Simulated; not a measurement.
# C₄H₁₂Al₂F₂: one molecule under many settings, part 2 of 2

Gaussian basis; the settings change from run to run.

### Step 8. B97/def2-TZVPD

Set apart from the defaults: a point charge of -1.00 e beside it.

Input file in.yaml:

```yaml
crystal:
  periodic: [false, false, false]
  atoms:
    - {symbol: C, position_ang: [2.401222, -0.102167, 0.444050]}
    - {symbol: C, position_ang: [2.510181, -1.036067, -0.762913]}
    - {symbol: Al, position_ang: [0.839349, -1.424484, -1.679478]}
    - {symbol: F, position_ang: [-0.491316, -1.757372, -0.463276]}
    - {symbol: Al, position_ang: [-1.491161, -0.233653, -0.669630]}
    - {symbol: C, position_ang: [-1.357698, 0.925299, 0.891575]}
    - {symbol: C, position_ang: [-2.688476, 1.518237, 1.360703]}
    - {symbol: F, position_ang: [-0.150987, 0.105813, -1.874805]}
    - {symbol: H, position_ang: [1.741846, -0.511702, 1.214318]}
    - {symbol: H, position_ang: [1.996165, 0.874417, 0.164751]}
    - {symbol: H, position_ang: [3.372076, 0.076639, 0.915451]}
    - {symbol: H, position_ang: [2.960958, -1.990160, -0.460045]}
    - {symbol: H, position_ang: [3.211891, -0.620043, -1.497580]}
    - {symbol: H, position_ang: [0.623168, -2.342326, -2.943497]}
    - {symbol: H, position_ang: [-2.805278, -0.595446, -1.464549]}
    - {symbol: H, position_ang: [-0.891874, 0.358496, 1.707284]}
    - {symbol: H, position_ang: [-0.647074, 1.730642, 0.667699]}
    - {symbol: H, position_ang: [-3.407143, 0.739450, 1.630774]}
    - {symbol: H, position_ang: [-3.160164, 2.123726, 0.581720]}
    - {symbol: H, position_ang: [-2.565685, 2.160730, 2.237450]}
basis:
  gaussian: {orbitals: def2-TZVPD, point_charges: [{charge: -1.00, position_ang: [6.621, 0.826, 0.392]}]}
hamiltonian: {xc: {name: B97}}
output: {forces: true}
```

On the command line:

```
$ dft run in.yaml --threads 2 --pin off --events-out ev --progress --plain --max-ram 22528MiB --backend cuda --devices 0, --max-vram 18GiB
```

Output:

```text
Functional definition: B97
  name "B97"
  cite "Becke, J. Chem. Phys. 107, 8554 (1997) doi:10.1063/1.475007"
  parameter cx = 0.1943
  parameter cx0 = 0.8094
  parameter cx1 = 0.5073
  parameter cx2 = 0.7481
  parameter css0 = 0.1737
  parameter css1 = 2.3487
  parameter css2 = -2.4868
  parameter cos0 = 0.9454
  parameter cos1 = 0.7471
  parameter cos2 = -4.5961
  exchange = spin_sum(e_x_unif_s*poly(b97_u_x, cx0, cx1, cx2)) + cx*exact_x
  correlation = spin_sum(e_c_pw_same_spin*poly(b97_u_same, css0, css1, css2))
      + integral(e_c_pw_opposite_spin*poly(b97_u_opposite, cos0, cos1, cos2))
2248 factors; their error is unknown
mean field evaluation 1: about -22957.6686 eV, gradient 9.5e1 eV
mean field evaluation 2: about -22939.3528 eV, gradient 1.3e2 eV
mean field evaluation 4: about -22976.8093 eV, gradient 3.1e0 eV
mean field evaluation 8: about -22976.8368 eV, gradient 6.5e-2 eV
mean field evaluation 16: about -22976.8282 eV, gradient 3.7e-4 eV
mean field -22976.82819300 eV, -844.3828618392 hartree, gradient 2.0e-5 eV, S^2 0.000000; 0 other end points of the search recorded, 0 dependent functions left out
the calculation of the forces begins
reference -22976.82824260 eV, -844.3828636618 hartree; 40, 40 occupied and 382, 382 virtual orbitals, 2248 factors
Total energy: -22976.82824260 eV, -844.3828636618 hartree
Atom 0 at     2.401222    -0.102167     0.444050 Å, force     0.117219     0.179586     0.314770 eV/Å
Atom 1 at     2.510181    -1.036067    -0.762913 Å, force    -0.119303    -0.211013    -0.305475 eV/Å
Atom 2 at     0.839349    -1.424484    -1.679478 Å, force     0.672575    -0.069725    -0.014996 eV/Å
Atom 3 at    -0.491316    -1.757372    -0.463276 Å, force    -0.323769    -0.189546     0.166723 eV/Å
Atom 4 at    -1.491161    -0.233653    -0.669630 Å, force     0.161665    -0.025871    -0.052269 eV/Å
Atom 5 at    -1.357698     0.925299     0.891575 Å, force     0.078504    -0.027817    -0.015194 eV/Å
Atom 6 at    -2.688476     1.518237     1.360703 Å, force    -0.166899     0.105506     0.102417 eV/Å
Atom 7 at    -0.150987     0.105813    -1.874805 Å, force    -0.241956     0.239025    -0.162406 eV/Å
Atom 8 at     1.741846    -0.511702     1.214318 Å, force    -0.105659    -0.068110     0.071361 eV/Å
Atom 9 at     1.996165     0.874417     0.164751 Å, force     0.004900     0.075416    -0.028468 eV/Å
Atom 10 at     3.372076     0.076639     0.915451 Å, force     0.103472     0.024513    -0.121462 eV/Å
Atom 11 at     2.960958    -1.990160    -0.460045 Å, force     0.091420    -0.020600     0.018906 eV/Å
Atom 12 at     3.211891    -0.620043    -1.497580 Å, force     0.100716     0.017122     0.056324 eV/Å
Atom 13 at     0.623168    -2.342326    -2.943497 Å, force    -0.122895    -0.059431    -0.090182 eV/Å
Atom 14 at    -2.805278    -0.595446    -1.464549 Å, force    -0.086318    -0.001847    -0.012886 eV/Å
Atom 15 at    -0.891874     0.358496     1.707284 Å, force     0.026719    -0.009798     0.020444 eV/Å
Atom 16 at    -0.647074     1.730642     0.667699 Å, force     0.029743     0.008929    -0.002258 eV/Å
Atom 17 at    -3.407143     0.739450     1.630774 Å, force    -0.063891    -0.046482     0.028668 eV/Å
Atom 18 at    -3.160164     2.123726     0.581720 Å, force    -0.042311     0.051047    -0.043786 eV/Å
Atom 19 at    -2.565685     2.160730     2.237450 Å, force    -0.011916     0.055365     0.067338 eV/Å
Dipole moment:     0.547086     0.188150     0.253165 e Å
```

It took 5.5 s on 1 × H100 (card shared with other runs) with 2 threads of AMD EPYC 7R13, shared host.

Largest force 0.676 eV/Å, dipole 3.03 D.

### Step 9. wB97X/def2-TZVPP

Set apart from the defaults: density fitting with cc-pVTZ-jkfit, the search for lower states set to full.

Changes to in.yaml since step 8:

```diff
@@ -24,4 +24,5 @@
 basis:
-  gaussian: {orbitals: def2-TZVPD, point_charges: [{charge: -1.00, position_ang: [6.621, 0.826, 0.392]}]}
-hamiltonian: {xc: {name: B97}}
+  gaussian: {orbitals: def2-TZVPP, fitting: {mean_field: cc-pVTZ-jkfit}}
+hamiltonian: {xc: {name: wB97X}}
+scf: {lower_state_search: full}
 output: {forces: true}
```

Launched as before.

Output:

```text
Functional definition: wB97X
  name "wB97X"
  cite "Chai & Head-Gordon, J. Chem. Phys. 128, 084106 (2008) doi:10.1063/1.2834918"
  cite "Becke, J. Chem. Phys. 107, 8554 (1997) doi:10.1063/1.475007"
  parameter omega = 0.3/bohr
  parameter cx = 0.157706
  parameter cx1 = 0.726479
  parameter cx2 = 1.04760
  parameter cx3 = -5.70635
  parameter cx4 = 13.2794
  parameter css1 = -4.33879
  parameter css2 = 18.2308
  parameter css3 = -31.7430
  parameter css4 = 17.2901
  parameter cos1 = 2.37031
  parameter cos2 = -11.3995
  parameter cos3 = 6.58405
  parameter cos4 = -3.78132
  # The coefficients of nought are those of the uniform gas.
  exchange = spin_sum(e_x_unif_sr(omega)*poly(b97_u_x, 1 - cx, cx1, cx2, cx3, cx4)) + cx*exact_x_sr(omega)
      + exact_x_lr(omega)
  correlation = spin_sum(e_c_pw_same_spin*poly(b97_u_same, 1, css1, css2, css3, css4))
      + integral(e_c_pw_opposite_spin*poly(b97_u_opposite, 1, cos1, cos2, cos3, cos4))
1076 factors; integrals over basis functions are off by at most 8.4e-1 eV
1076 factors; integrals over basis functions are off by at most 5.3e-7 eV
mean field evaluation 1: about -22969.7533 eV, gradient 7.0e1 eV
mean field evaluation 2: about -22969.7608 eV, gradient 7.0e1 eV
mean field evaluation 4: about -22979.4497 eV, gradient 6.0e0 eV
mean field evaluation 8: about -22979.5184 eV, gradient 1.4e-1 eV
mean field evaluation 16: about -22979.5184 eV, gradient 3.8e-5 eV
mean field -22979.51843660 eV, -844.4817264680 hartree, gradient 6.4e-5 eV, S^2 0.000000; 0 other end points of the search recorded, 0 dependent functions left out
the calculation of the forces begins
reference -22979.51838501 eV, -844.4817245722 hartree; 40, 40 occupied and 398, 398 virtual orbitals, 1076 factors
Total energy: -22979.51838501 eV, -844.4817245722 hartree
Atom 0 at     2.401222    -0.102167     0.444050 Å, force     0.028718     0.083547     0.117465 eV/Å
Atom 1 at     2.510181    -1.036067    -0.762913 Å, force     0.012571    -0.119135    -0.154551 eV/Å
Atom 2 at     0.839349    -1.424484    -1.679478 Å, force     0.173599    -0.123199    -0.121106 eV/Å
Atom 3 at    -0.491316    -1.757372    -0.463276 Å, force    -0.014290    -0.074924     0.060073 eV/Å
Atom 4 at    -1.491161    -0.233653    -0.669630 Å, force    -0.221051     0.080456     0.051486 eV/Å
Atom 5 at    -1.357698     0.925299     0.891575 Å, force     0.148046    -0.075166    -0.063993 eV/Å
Atom 6 at    -2.688476     1.518237     1.360703 Å, force    -0.121179     0.074735     0.070407 eV/Å
Atom 7 at    -0.150987     0.105813    -1.874805 Å, force     0.015464     0.077809    -0.055981 eV/Å
Atom 8 at     1.741846    -0.511702     1.214318 Å, force     0.015277     0.009700    -0.022733 eV/Å
Atom 9 at     1.996165     0.874417     0.164751 Å, force     0.008202    -0.027161     0.005260 eV/Å
Atom 10 at     3.372076     0.076639     0.915451 Å, force    -0.065417    -0.007901    -0.026397 eV/Å
Atom 11 at     2.960958    -1.990160    -0.460045 Å, force    -0.014985     0.068988    -0.007131 eV/Å
Atom 12 at     3.211891    -0.620043    -1.497580 Å, force    -0.031334    -0.020150     0.060462 eV/Å
Atom 13 at     0.623168    -2.342326    -2.943497 Å, force     0.017044     0.053900     0.075398 eV/Å
Atom 14 at    -2.805278    -0.595446    -1.464549 Å, force     0.067511     0.023682     0.048487 eV/Å
Atom 15 at    -0.891874     0.358496     1.707284 Å, force    -0.026248     0.041483    -0.029454 eV/Å
Atom 16 at    -0.647074     1.730642     0.667699 Å, force    -0.039688    -0.032777     0.025916 eV/Å
Atom 17 at    -3.407143     0.739450     1.630774 Å, force     0.034849     0.034081    -0.012724 eV/Å
Atom 18 at    -3.160164     2.123726     0.581720 Å, force     0.023784    -0.028128     0.034330 eV/Å
Atom 19 at    -2.565685     2.160730     2.237450 Å, force    -0.010872    -0.039840    -0.055215 eV/Å
Dipole moment:     0.169944     0.108401     0.184188 e Å
```

It took 4.9 s on 1 × H100 (card shared with other runs) with 2 threads of AMD EPYC 7R13, shared host.

Largest force 0.245 eV/Å, dipole 1.31 D.

### Step 10. All runs side by side

```
             level  charge  multiplicity               geometry  functions  energy (eV)   time
r2SCAN0/cc-pVTZ-DK       0             1                relaxed        416   -23004.022  3.4 s
 PBE-QIDH/def2-SVP       0             1                relaxed        180   -22940.434    7 s
 r2SCAN/def2-TZVPD       1             2                 shaken        422   -22956.563   12 s
     wPBEh/cc-pVTZ       0             1                 scaled        416   -22962.310  3.2 s
rPW86-PBE/def2-SVP       0             1                relaxed        180   -22999.411  1.9 s
    revPBE/cc-pVDZ       0             1                relaxed        180   -22971.610  3.6 s
    B97/def2-TZVPD       0             1  relaxed, point charge        422   -22976.828  5.5 s
  wB97X/def2-TZVPP       0             1                relaxed        438   -22979.518  4.9 s
```

### Step 11. Results

What follows sums up all 2 parts.

| quantity | value |
| --- | --- |
| runs | 8 |
| quickest | rPW86-PBE/def2-SVP, 1.9 s |
| slowest | r2SCAN/def2-TZVPD, 12 s |
| spread of total energies, same state and geometry | 63.6 eV |
| dipole, same state and geometry | 1.31 to 1.31 D |

Run time spans a factor of 6, from rPW86-PBE/def2-SVP to r2SCAN/def2-TZVPD. The jobs differ in tasks and options as well as level. The totals spread over 64 eV; they can't be compared across methods or bases. Some of these runs are scalar-relativistic and others not, which shifts the totals of all-electron atoms past neon by eV; core potentials, where a basis has them, take the core out of the total altogether. At the PBE0-D4/def2-TZVP geometry and in the same state, runs without warnings or point charges leave forces up to 0.24 eV/Å (wB97X/def2-TZVPP).
